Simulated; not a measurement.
# TiPt3: a trial structure relaxed

Aim: relax TiPt3 from this start, structure reported for this formula (Pm-3m, No. 221), and see where it ends.

Program: an electronic-structure code. Level of theory: DFT PBE, scalar-relativistic, plane waves, PAW. These are calculated values, not measurements.

## (1) The starting structure

It takes space group Pm-3m (No. 221, cubic). The conventional cell has a = 3.897 Å, b = 3.897 Å, c = 3.897 Å, α = 90.00°, β = 90.00°, γ = 90.00°. Ti (site symmetry m-3m) has 12 Pt at 2.76 Å as nearest neighbours. Pt (site symmetry 4/mmm) is surrounded by 4 Ti at 2.76 Å and 8 Pt at 2.76 Å.

Structure file:

```cif
data_structure
_symmetry_space_group_name_H-M 'Pm-3m'
_symmetry_Int_Tables_number 221
_cell_length_a 3.8970
_cell_length_b 3.8970
_cell_length_c 3.8970
_cell_angle_alpha 90.000
_cell_angle_beta 90.000
_cell_angle_gamma 90.000
_cell_volume 59.18
loop_
_atom_site_label
_atom_site_type_symbol
_atom_site_symmetry_multiplicity
_atom_site_Wyckoff_symbol
_atom_site_fract_x
_atom_site_fract_y
_atom_site_fract_z
_atom_site_occupancy
Ti1 Ti 1 a 0.00000 0.00000 0.00000 1
Pt1 Pt 3 c 0.00000 0.50000 0.50000 1
```

## (2) Quick check of gap, pressure and forces

Input file input.yaml:

```yaml
crystal:
  lattice:
    - [3.897, 0.0, 0.0]
    - [0.0, 3.897, 0.0]
    - [0.0, 0.0, 3.897]
  atoms:
    - { symbol: Ti, position: [0.0, 0.0, 0.0] }
    - { symbol: Pt, position: [0.0, 0.5, 0.5] }
    - { symbol: Pt, position: [0.5, 0.0, 0.5] }
    - { symbol: Pt, position: [0.5, 0.5, 0.0] }
basis:
  ecutwfc: 420
kpoints:
  mp_grid: { grid: [6, 6, 6] }
hamiltonian:
  xc: pbe
scf:
  occupations: { method: gaussian, width: 0.1 }
  lower_state_search: "off"
output:
  forces: true
  stress: true
  eigenvalues: true
```

Launch:

```
dft run input.yaml --threads 1 --pin off --max-ram 2560MiB --backend cpu --events-out ev --progress --plain --runs-dir out
```

The log of the run (excerpt; [...] marks lines left out):

```text
[...]
SCF converged after 7 iterations
Free energy (F): -40072.066535 eV
[...]
E sigma→0 (E₀):  -40072.062460 eV
Entropy (-TS):   -0.008150 eV (-2.037 meV/atom)
Fermi energy:    22.643068 eV
[...]
--- Forces (eV/Å), atoms counted from 1 ---
  atom   1  Ti    -0.00000000     0.00000000    -0.00000000
  atom   2  Pt     0.00000000     0.00000000     0.00000000
  atom   3  Pt    -0.00000000    -0.00000000    -0.00000000
  atom   4  Pt     0.00000000     0.00000000    -0.00000000
[...]
--- Stress (GPa, compression-positive) ---
       10.067651       0.000000      -0.000000
        0.000000      10.067651       0.000000
       -0.000000       0.000000      10.067651
  P = ⅓ Tr σ = 10.0677 GPa (100.677 kbar)
--- Band table (eV; the first three rows and the last of 20) ---
[...]
```

Wall time 1.4 s (1 thread of Intel Xeon 6975P-C (Granite Rapids), shared host); peak memory 0.39 GiB.

From the probe: pressure 10.1 GPa, largest force 0.00 eV/Å, gap on this mesh none (metal). With stress or forces this large, a rough relaxation on a coarse mesh goes ahead of the careful one.

## (3) A loose first relaxation

input.yaml: that of step 2 with these lines changed.

```diff
@@ -13,3 +13,3 @@
 kpoints:
-  mp_grid: { grid: [6, 6, 6] }
+  mp_grid: { grid: [4, 4, 4] }
 hamiltonian:
@@ -23 +23,6 @@
   eigenvalues: true
+relax:
+  adjacent_minimum: "off"
+  f_tol: 0.04
+  max_steps: 70
+  cell: { stress_tol: 0.4 }
```

Launch:

```
dft run input.yaml --threads 1 --pin off --max-ram 2560MiB --backend cpu --events-out ev --progress --plain --runs-dir out
```

The log of the run:

```text
Warning: RAYON_NUM_THREADS=1 ignored (pool sized by the plan → 1); use --threads N
Engine: dft, x86_64-unknown-linux-gnu
Pseudopotentials: kind: paw
Pseudopotential: Ti, paw, valence charge 12, recommended cutoff 420 eV (normal), Ti.paw
Pseudopotential: Pt, paw, valence charge 18, recommended cutoff 420 eV (normal), Pt.paw
Functional definition: PBE
  parameter kappa = 0.804
  parameter beta = 0.06672455060314922
  exchange = pbe_x(kappa = kappa, mu = beta*pi^2/3)
  correlation = pbe_c(beta = beta)
Crystal: 4 atoms, lattice volume = 59.182 Å³
Basis set: ecut = 420 eV, 1189 PW (Γ), exchange–correlation on 54×54×54 points (8 copies of the dense FFT grid, shifted against one another)
Bands: 40, of which v1, the nominal top of the filled ones, is band 33 counted from 1 (32 counted from 0)
Symmetry: 48 space group operations
Space group: Pm-3m (ITA 221), of the structure as read, at distance tolerance 3.9e-5 Å
k-points: 10 of 64
Non-local potential: Ti, projectors of the file, l = 0: 3, l = 1: 2, l = 2: 3, l = 3: 1
Non-local potential: Pt, projectors of the file, l = 0: 3, l = 1: 2, l = 2: 2, l = 3: 1
PAW form: soft (Blöchl's): semilocal exchange-correlation on the pseudo side does not see the compensation charge
PAW one-centre angular grid: Ti, 590 points (default); XC on 64 Gauss nodes
PAW one-centre angular grid: Pt, 590 points (default); XC on 64 Gauss nodes
Initial density: superposition of atomic densities (neutral atoms: chi_scale 0, normalization atom), corrected by the library's trained network
Initial wavefunctions: pseudopotential atomic-orbital guess
Functional: x = pbe(κ = 0.804, μ = 0.2195149727645171), c = pbe(β = 0.06672455060314922)
SCF iter   1: F=—  HF=-40072.090935 eV  |F-HF|=—  |Δ(HF+E_count)|=         —  Δρ=1.20e-2  dr2=1.30e-1  ethr=1.77e-3  ⟨swp⟩=4.8  Hψ=1268  notcnv=0
preconditioner: auto → Kerker (q_TF=auto, 2.778 Å⁻¹)  [metal: Δε(μ)=0.080 eV  Ē_g=6.153 eV  σ=0.100 eV  W_gap=0.37  n_scr=18 (ndim 8)  ℏωp=28.1 eV  f_vac=0.000  D(μ)=2.68/eV (n_scr^D=26)]
SCF iter   2: F=—  HF=-40072.087006 eV  |F-HF|=—  |Δ(HF+E_count)|=   3.93e-3  Δρ=6.87e-3  dr2=4.65e-2  ethr=1.97e-4  ⟨swp⟩=1.7  Hψ=492  notcnv=0  defer=4
preconditioner: auto → Resta (q_TF=auto, 2.778 Å⁻¹)  ε∞=22.1  [insulator: Δε(μ)=0.136 eV  Ē_g=6.123 eV  σ=0.100 eV  W_gap=0.52  n_scr=18 (ndim 8)  ℏωp=28.1 eV  f_vac=0.000  D(μ)=2.30/eV (n_scr^D=18)  ε∞_Penn≈22.1]
SCF iter   3: F=—  HF=-40072.082882 eV  |F-HF|=—  |Δ(HF+E_count)|=   4.12e-3  Δρ=1.26e-3  dr2=2.15e-3  ethr=7.05e-5  ⟨swp⟩=2.0  Hψ=432  notcnv=0  defer=4
SCF iter   4: F=—  HF=-40072.082680 eV  |F-HF|=—  |Δ(HF+E_count)|=   2.02e-4  Δρ=2.14e-4  dr2=9.56e-6  ethr=3.25e-6  ⟨swp⟩=1.8  Hψ=455  notcnv=0  defer=4
SCF iter   5: F=—  HF=-40072.082693 eV  |F-HF|=—  |Δ(HF+E_count)|=   1.29e-5  Δρ=2.40e-5  dr2=4.10e-7  ethr=1.45e-8  ⟨swp⟩=2.1  Hψ=544  notcnv=0  defer=4
SCF iter   6: F=-40072.082693 eV  HF=-40072.082693 eV  |F-HF|=2.72e-8  |Δ(HF+E_count)|=   4.34e-8  Δρ=5.95e-6  dr2=3.75e-8  ethr=1.52e-10  ⟨swp⟩=7.4  Hψ=1454  notcnv=0
SCF 1 converged in 6 iterations: F = -40072.082693 eV  dr2 = 3.75e-8
relax step   1: F+E_penalty+E_count = -40072.08269326 eV  Δ(F+E_penalty+E_count) = +0.000e0 eV  max|allowed force component| = 4.518e-28 eV/Å  Δτ_max = 0.0000 Å  P = +9.882 GPa  Ω = 59.182 Å³  (6 SCF iters, dr2 threshold 1.00e-7 eV, accepted)
Crystal: 4 atoms, lattice volume = 65.065 Å³
Basis set: ecut = 420 eV, 1309 PW (Γ), exchange–correlation on 54×54×54 points (8 copies of the dense FFT grid, shifted against one another)
Initial density: handed on by an earlier stage of this run
Initial wavefunctions: those handed on with the density
iter 1 solved again at ethr=2.71e-3 eV; its pass at ethr=3.10e-3 eV (dr2=1.79e0 eV) is discarded
SCF iter   1: F=—  HF=-40072.185904 eV  |F-HF|=—  |Δ(HF+E_count)|=         —  Δρ=3.61e-2  dr2=1.79e0  ethr=2.71e-3  ⟨swp⟩=1.0  Hψ=1710  notcnv=0
preconditioner: auto → Resta (q_TF=auto, 2.735 Å⁻¹)  ε∞=23.7  [insulator: Δε(μ)=0.371 eV  Ē_g=5.628 eV  σ=0.100 eV  W_gap=0.91  n_scr=26 (ndim 8)  ℏωp=26.8 eV  f_vac=0.000  D(μ)=0.81/eV (n_scr^D=0)  ε∞_Penn≈23.7]
SCF iter   2: F=—  HF=-40072.038351 eV  |F-HF|=—  |Δ(HF+E_count)|=   1.48e-1  Δρ=1.62e-2  dr2=4.02e-1  ethr=2.71e-3  ⟨swp⟩=2.0  Hψ=466  notcnv=0
preconditioner: auto → Kerker (q_TF=auto, 2.735 Å⁻¹)  [metal: Δε(μ)=0.086 eV  Ē_g=5.469 eV  σ=0.100 eV  W_gap=0.45  n_scr=26 (ndim 8)  ℏωp=26.8 eV  f_vac=0.000  D(μ)=2.56/eV (n_scr^D=18)]
SCF iter   3: F=—  HF=-40072.011022 eV  |F-HF|=—  |Δ(HF+E_count)|=   2.73e-2  Δρ=6.25e-3  dr2=2.87e-2  ethr=6.10e-4  ⟨swp⟩=1.8  Hψ=468  notcnv=0
SCF iter   4: F=—  HF=-40072.008949 eV  |F-HF|=—  |Δ(HF+E_count)|=   2.07e-3  Δρ=2.17e-3  dr2=7.43e-3  ethr=4.34e-5  ⟨swp⟩=2.0  Hψ=480  notcnv=0
SCF iter   5: F=—  HF=-40072.008462 eV  |F-HF|=—  |Δ(HF+E_count)|=   4.87e-4  Δρ=1.03e-3  dr2=1.73e-3  ethr=1.13e-5  ⟨swp⟩=1.1  Hψ=405  notcnv=0
SCF iter   6: F=—  HF=-40072.008309 eV  |F-HF|=—  |Δ(HF+E_count)|=   1.53e-4  Δρ=1.51e-4  dr2=4.11e-5  ethr=2.62e-6  ⟨swp⟩=1.4  Hψ=403  notcnv=0
SCF iter   7: F=—  HF=-40072.008459 eV  |F-HF|=—  |Δ(HF+E_count)|=   1.50e-4  Δρ=3.43e-5  dr2=1.09e-6  ethr=6.22e-8  ⟨swp⟩=1.9  Hψ=459  notcnv=0
SCF iter   8: F=-40072.008459 eV  HF=-40072.008459 eV  |F-HF|=3.34e-8  |Δ(HF+E_count)|=   3.67e-8  Δρ=6.63e-6  dr2=4.64e-8  ethr=6.06e-10  ⟨swp⟩=6.2  Hψ=1402  notcnv=0
SCF 2 converged in 8 iterations: F = -40072.008459 eV  dr2 = 4.64e-8
relax step   2: F+E_penalty+E_count = -40072.00845882 eV  Δ(F+E_penalty+E_count) = +7.423e-2 eV  max|allowed force component| = 1.893e-29 eV/Å  Δτ_max = 0.0000 Å  P = -11.697 GPa  Ω = 65.065 Å³  energy of the carried Pulay correction = -2.401e-3 eV  (8 SCF iters, dr2 threshold 4.00e-7 eV, rejected (line search))
Crystal: 4 atoms, lattice volume = 61.739 Å³
Basis set: ecut = 420 eV, 1213 PW (Γ), exchange–correlation on 54×54×54 points (8 copies of the dense FFT grid, shifted against one another)
iter 1 solved again at ethr=9.28e-4 eV; its pass at ethr=3.10e-3 eV (dr2=6.12e-1 eV) is discarded
SCF iter   1: F=—  HF=-40072.192130 eV  |F-HF|=—  |Δ(HF+E_count)|=         —  Δρ=2.20e-2  dr2=6.14e-1  ethr=9.28e-4  ⟨swp⟩=1.0  Hψ=1627  notcnv=0
preconditioner: auto → Resta (q_TF=auto, 2.759 Å⁻¹)  ε∞=25.0  [insulator: Δε(μ)=0.325 eV  Ē_g=5.628 eV  σ=0.100 eV  W_gap=0.81  n_scr=26 (ndim 8)  ℏωp=27.6 eV  f_vac=0.000  D(μ)=3.71/eV (n_scr^D=32)  ε∞_Penn≈25.0]
SCF iter   2: F=—  HF=-40072.162942 eV  |F-HF|=—  |Δ(HF+E_count)|=   2.92e-2  Δρ=1.13e-2  dr2=1.72e-1  ethr=9.28e-4  ⟨swp⟩=1.1  Hψ=403  notcnv=0
SCF iter   3: F=—  HF=-40072.150084 eV  |F-HF|=—  |Δ(HF+E_count)|=   1.29e-2  Δρ=3.54e-3  dr2=1.77e-2  ethr=2.60e-4  ⟨swp⟩=1.0  Hψ=400  notcnv=0
SCF iter   4: F=—  HF=-40072.148276 eV  |F-HF|=—  |Δ(HF+E_count)|=   1.81e-3  Δρ=7.22e-4  dr2=5.01e-4  ethr=2.68e-5  ⟨swp⟩=1.1  Hψ=401  notcnv=0
SCF iter   5: F=—  HF=-40072.148250 eV  |F-HF|=—  |Δ(HF+E_count)|=   2.60e-5  Δρ=8.47e-5  dr2=5.17e-6  ethr=7.59e-7  ⟨swp⟩=1.7  Hψ=441  notcnv=0
SCF iter   6: F=—  HF=-40072.148328 eV  |F-HF|=—  |Δ(HF+E_count)|=   7.84e-5  Δρ=4.36e-5  dr2=2.09e-6  ethr=7.83e-9  ⟨swp⟩=2.1  Hψ=586  notcnv=0
SCF iter   7: F=—  HF=-40072.148328 eV  |F-HF|=—  |Δ(HF+E_count)|=   1.54e-7  Δρ=1.49e-5  dr2=2.73e-7  ethr=3.16e-9  ⟨swp⟩=1.2  Hψ=401  notcnv=0
SCF iter   8: F=—  HF=-40072.148328 eV  |F-HF|=—  |Δ(HF+E_count)|=   2.62e-8  Δρ=3.78e-6  dr2=1.60e-8  ethr=4.13e-10  ⟨swp⟩=1.1  Hψ=400  notcnv=0
SCF iter   9: F=-40072.148328 eV  HF=-40072.148328 eV  |F-HF|=2.11e-10  |Δ(HF+E_count)|=   1.63e-9  Δρ=4.95e-7  dr2=2.49e-10  ethr=3.88e-12  ⟨swp⟩=4.2  Hψ=1241  notcnv=0
SCF 3 converged in 9 iterations: F = -40072.148328 eV  dr2 = 2.49e-10
relax step   3: F+E_penalty+E_count = -40072.14832810 eV  Δ(F+E_penalty+E_count) = -6.563e-2 eV  max|allowed force component| = 8.599e-29 eV/Å  Δτ_max = 0.0000 Å  P = -1.059 GPa  Ω = 61.739 Å³  energy of the carried Pulay correction = -1.072e-3 eV  (9 SCF iters, accepted)
Crystal: 4 atoms, lattice volume = 61.465 Å³
iter 1 solved again at ethr=3.79e-6 eV; its pass at ethr=3.10e-3 eV (dr2=2.50e-3 eV) is discarded
SCF iter   1: F=—  HF=-40072.149558 eV  |F-HF|=—  |Δ(HF+E_count)|=         —  Δρ=1.40e-3  dr2=2.50e-3  ethr=3.79e-6  ⟨swp⟩=1.0  Hψ=1237  notcnv=0
preconditioner: auto → Resta (q_TF=auto, 2.761 Å⁻¹)  ε∞=23.9  [insulator: Δε(μ)=0.186 eV  Ē_g=5.771 eV  σ=0.100 eV  W_gap=0.56  n_scr=26 (ndim 8)  ℏωp=27.6 eV  f_vac=0.000  D(μ)=2.15/eV (n_scr^D=18)  ε∞_Penn≈23.9]
SCF iter   2: F=—  HF=-40072.149381 eV  |F-HF|=—  |Δ(HF+E_count)|=   1.76e-4  Δρ=7.66e-4  dr2=8.13e-4  ethr=3.78e-6  ⟨swp⟩=1.0  Hψ=400  notcnv=0
SCF iter   3: F=—  HF=-40072.149299 eV  |F-HF|=—  |Δ(HF+E_count)|=   8.24e-5  Δρ=8.41e-5  dr2=6.15e-6  ethr=1.23e-6  ⟨swp⟩=1.1  Hψ=401  notcnv=0
SCF iter   4: F=—  HF=-40072.149362 eV  |F-HF|=—  |Δ(HF+E_count)|=   6.35e-5  Δρ=2.20e-5  dr2=2.76e-7  ethr=9.31e-9  ⟨swp⟩=2.6  Hψ=732  notcnv=0
iter 5 did not close the SCF: its close was put off for the readings that it lacked (scf_convergence_deferred on its scf_iter line)
SCF iter   5: F=-40072.149362 eV  HF=-40072.149362 eV  |F-HF|=1.39e-8  |Δ(HF+E_count)|=   3.38e-8  Δρ=6.28e-6  dr2=2.60e-8  ethr=4.19e-10  ⟨swp⟩=2.1  Hψ=648  notcnv=0
SCF iter   6: F=-40072.149362 eV  HF=-40072.149362 eV  |F-HF|=5.75e-10  |Δ(HF+E_count)|=   6.08e-9  Δρ=1.37e-6  dr2=1.49e-9  ethr=3.94e-11  ⟨swp⟩=2.0  Hψ=1166  notcnv=0
SCF 4 converged in 6 iterations: F = -40072.149362 eV  dr2 = 1.49e-9
relax step   4: F+E_penalty+E_count = -40072.14936244 eV  Δ(F+E_penalty+E_count) = -1.034e-3 eV  max|allowed force component| = 9.861e-30 eV/Å  Δτ_max = 0.0000 Å  P = -0.016 GPa  Ω = 61.465 Å³  energy of the carried Pulay correction = -9.593e-4 eV  (6 SCF iters, dr2 threshold 4.00e-7 eV, accepted)
Initial wavefunctions: pseudopotential atomic-orbital guess (no wavefunctions were taken with the density)
iter 1 solved again at ethr=1.42e-8 eV; its pass at ethr=3.10e-3 eV (dr2=9.36e-6 eV) is discarded
SCF iter   1: F=—  HF=-40072.150082 eV  |F-HF|=—  |Δ(HF+E_count)|=         —  Δρ=1.91e-4  dr2=1.17e-6  ethr=1.42e-8  ⟨swp⟩=3.3  Hψ=2337  notcnv=0
preconditioner: auto → Resta (q_TF=auto, 2.761 Å⁻¹)  ε∞=23.8  [insulator: Δε(μ)=0.165 eV  Ē_g=5.782 eV  σ=0.100 eV  W_gap=0.55  n_scr=26 (ndim 8)  ℏωp=27.6 eV  f_vac=0.000  D(μ)=2.19/eV (n_scr^D=18)  ε∞_Penn≈23.8]
SCF iter   2: F=—  HF=-40072.150196 eV  |F-HF|=—  |Δ(HF+E_count)|=   1.14e-4  Δρ=9.77e-5  dr2=3.00e-7  ethr=1.77e-9  ⟨swp⟩=1.0  Hψ=400  notcnv=0
iter 3 did not close the SCF: its close was put off for the readings that it lacked (scf_convergence_deferred on its scf_iter line)
SCF iter   3: F=-40072.150207 eV  HF=-40072.150207 eV  |F-HF|=1.02e-8  |Δ(HF+E_count)|=   1.14e-5  Δρ=3.43e-6  dr2=1.14e-9  ethr=4.54e-10  ⟨swp⟩=3.0  Hψ=723  notcnv=0
iter 4 did not close the SCF: its close was put off for the readings that it lacked (scf_convergence_deferred on its scf_iter line)
SCF iter   4: F=-40072.150207 eV  HF=-40072.150207 eV  |F-HF|=1.46e-11  |Δ(HF+E_count)|=   1.07e-8  Δρ=3.49e-7  dr2=3.20e-11  ethr=1.73e-12  ⟨swp⟩=2.1  Hψ=551  notcnv=0
iter 5 did not close the SCF: its close was put off for the readings that it lacked (scf_convergence_deferred on its scf_iter line)
SCF iter   5: F=-40072.150207 eV  HF=-40072.150207 eV  |F-HF|=1.46e-11  |Δ(HF+E_count)|=  2.18e-11  Δρ=8.30e-8  dr2=3.60e-12  ethr=1.00e-12  ⟨swp⟩=1.0  Hψ=400  notcnv=0
iter 6 did not close the SCF: its close was put off for the readings that it lacked (scf_convergence_deferred on its scf_iter line)
SCF iter   6: F=-40072.150207 eV  HF=-40072.150207 eV  |F-HF|=0.00e0  |Δ(HF+E_count)|=    0.00e0  Δρ=1.61e-8  dr2=1.78e-13  ethr=1.00e-12  ⟨swp⟩=1.0  Hψ=400  notcnv=0
SCF iter   7: F=-40072.150207 eV  HF=-40072.150207 eV  |F-HF|=0.00e0  |Δ(HF+E_count)|=  7.28e-12  Δρ=5.20e-9  dr2=2.10e-14  ethr=1.00e-12  ⟨swp⟩=1.0  Hψ=840  notcnv=0
SCF 5 converged in 7 iterations: F = -40072.150207 eV  dr2 = 2.10e-14
relax step   5: F+E_penalty+E_count = -40072.15020723 eV  Δ(F+E_penalty+E_count) = -8.448e-4 eV  max|allowed force component| = 1.431e-29 eV/Å  Δτ_max = 0.0000 Å  P = -0.025 GPa  Ω = 61.465 Å³  stress off target by 2.52e-2 GPa  SCF on the basis re-selected at this cell (its energy is not comparable with the rows above)  (7 SCF iters)
basis re-selected at this cell: Δ(F+E_penalty+E_count) = -8.448e-4 eV, ΔP = -0.009 GPa vs the last step (what re-selecting the basis moved, of the pressure what is left beyond the Pulay correction that the steps carried, after the strain that the cell walked since its last selection, with what the two solves' SCF thresholds leave and, on support functions, any second-order correction that the steps lacked; it is no measure of the basis error at this ecutwfc). This SCF's stress stands 2.52e-2 GPa from its target on what of the cell is left free (relax.cell.stress_tol is 4.00e-1 GPa) and its largest allowed force component is 1.43e-29 eV/Å (relax.f_tol is 4.00e-2 eV/Å): within both
SCF converged after 7 iterations
Free energy (F): -40072.150207 eV
Harris-Foulkes:  -40072.150207 eV  (|F-HF|=0.00e0)
Internal energy: -40072.139267 eV  (E = F + TS)
E sigma→0 (E₀):  -40072.144737 eV
Entropy (-TS):   -0.010941 eV (-2.735 meV/atom)
Fermi energy:    21.513870 eV
--- Per-component energies (eV) ---
  E_band       = -587.909695
  E_kinetic    = 2185.152248
  E_local      = -5385.702350  (includes V_loc(G=0)·N_el)
  E_nonlocal   = 602.284493
  E_hartree    = 2039.259120
  E_xc         = -885.456265
  E_vxc        = -1034.004244  (∫ρ·V_xc dr)
  E_paw        = -29407.691222  (= ΣΔE_a)
  E_vpaw       = -1034.158804  (= ΣTr[D̂ρ^β])
  E_aug_tail   = 0.000726  (compensation charges beyond the density's cutoff)
  E_ewald      = -9219.986017
  E_smearing   = -0.010941  (= −TS)
  E_closure    = -0.000000  (closes the sum)
  Σ components = -40072.150207   (vs F -40072.150207, Δ=0.00e0)
--- Forces (eV/Å), atoms counted from 1 ---
  atom   1  Ti     0.00000000     0.00000000    -0.00000000
  atom   2  Pt    -0.00000000    -0.00000000    -0.00000000
  atom   3  Pt     0.00000000     0.00000000    -0.00000000
  atom   4  Pt    -0.00000000     0.00000000    -0.00000000
  max |Σ_I F_I| component: 2.93e-29 eV/Å
--- Stress (GPa, compression-positive) ---
       -0.025183      -0.000000       0.000000
        0.000000      -0.025183       0.000000
        0.000000       0.000000      -0.025183
  P = ⅓ Tr σ = -0.0252 GPa (-0.252 kbar)
--- Band table (eV; the first three rows and the last of 10) ---
  k-point 0: bands = ["-77.4097", "-77.3795", "-77.3795", "-36.6468", "-31.7648", "-31.7648", "-31.7648", "-31.5958", "-31.5958", "-31.5958", "-31.4639", "-31.4639", "-31.4639", "-12.8612", "-12.8612", "-12.8612", "11.6684", "14.4742", "14.8253", "14.8253", "15.1151", "15.1151", "15.1151", "18.0754", "18.0754", "18.0754", "19.8981", "19.8981", "20.9967", "21.5258", "21.5258", "21.5258", "22.8613", "22.8613", "23.1332", "23.1332", "23.1332", "23.4594", "23.4594", "23.4594"]
  k-point 1: bands = ["-77.4059", "-77.3833", "-77.3795", "-36.6476", "-31.7412", "-31.7412", "-31.7230", "-31.6033", "-31.6033", "-31.5973", "-31.5077", "-31.4805", "-31.4805", "-12.8739", "-12.8634", "-12.8634", "12.4426", "14.9148", "15.0658", "15.3895", "15.4564", "15.5926", "15.5926", "17.6488", "18.2449", "18.2449", "19.2683", "19.5901", "19.5901", "19.9407", "20.3392", "20.3409", "21.5275", "22.1418", "22.1418", "22.5547", "22.5596", "23.4431", "26.1529", "26.1529"]
  k-point 2: bands = ["-77.3996", "-77.3896", "-77.3795", "-36.6484", "-31.7092", "-31.7092", "-31.6397", "-31.6185", "-31.6185", "-31.5988", "-31.5928", "-31.4976", "-31.4976", "-12.8865", "-12.8657", "-12.8657", "13.8450", "14.9186", "15.5778", "15.8154", "16.4599", "16.6845", "16.6845", "17.0763", "17.3514", "17.3514", "18.1128", "18.5605", "18.9704", "18.9704", "19.0403", "20.1887", "21.3605", "21.3605", "21.5292", "22.0122", "22.2760", "23.4292", "28.0553", "29.1038"]
  k-point 9: bands = ["-77.3895", "-77.3895", "-77.3895", "-36.6450", "-31.8413", "-31.7477", "-31.7477", "-31.7477", "-31.4932", "-31.4932", "-31.4932", "-31.4655", "-31.4655", "-12.8711", "-12.8711", "-12.8711", "14.3989", "14.3989", "14.3989", "14.8087", "17.2488", "17.2488", "17.2488", "18.0502", "18.0502", "18.0502", "18.6278", "18.6278", "20.6926", "20.9210", "20.9210", "20.9210", "21.0631", "21.0631", "21.0631", "22.6622", "22.6622", "22.6622", "23.0092", "23.0092"]
--- Relaxed structure (4 steps of the walk, 3 accepted, 1 SCFs on fresh bases) ---
  F+E_penalty+E_count = -40072.15020723 eV   max|allowed force component| = 1.431e-29 eV/Å   (the final SCF, on the basis selected at the relaxed cell)
  cell:  # Å, volume = 61.4649 Å³
    - [3.9464722709934983, 6.2592723192585165e-34, 4.333342374871281e-34]
    - [4.975319023000359e-34, 3.9464722709934983, 0.0]
    - [4.333342374871281e-34, 0.0, 3.9464722709934974]
  atoms:
    - { symbol: Ti, position: [3.005896676986212e-46, -1.8728328205521556e-48, 1.9664744615797649e-47] }
    - { symbol: Pt, position: [1.5918986613309117e-47, 0.5, 0.5] }
    - { symbol: Pt, position: [0.5, 1.3117929197132496e-47, 0.5] }
    - { symbol: Pt, position: [0.5, 0.5, 4.682683772081527e-48] }
```

It took 4.5 s on 1 thread of Intel Xeon 6975P-C (Granite Rapids), shared host; peak memory 0.38 GiB.

Relaxation path:

```csv
step,E - E(step 1) (eV/cell),largest force component (eV/Å),pressure (GPa),volume (Å³)
1,0.0000,0.0000,9.88,59.18
2,0.0742,0.0000,-11.70,65.07
3,-0.0656,0.0000,-1.06,61.74
4,-0.0667,0.0000,-0.02,61.46
5,-0.0675,0.0000,-0.03,61.46
```

Step 1 is the start. Step 5 repeats the geometry before it on a plane-wave basis chosen anew for that cell, so its energy need not be comparable with the rows above. Step 2 was tried and not accepted.

|  | before | after | change |
| --- | --- | --- | --- |
| a (Å) | 3.897 | 3.946 | +1.3 % |
| b (Å) | 3.897 | 3.946 | +1.3 % |
| c (Å) | 3.897 | 3.946 | +1.3 % |
| volume (Å³/atom) | 14.80 | 15.37 | +3.9 % |
| shortest distance (Å) | 2.756 | 2.791 | +1.3 % |
| space group (0.01 Å) | Pm-3m | Pm-3m | same |

The run keeps the 48 symmetry operations of the start, so it could not have lowered the symmetry.

[end of part 1 of 2]
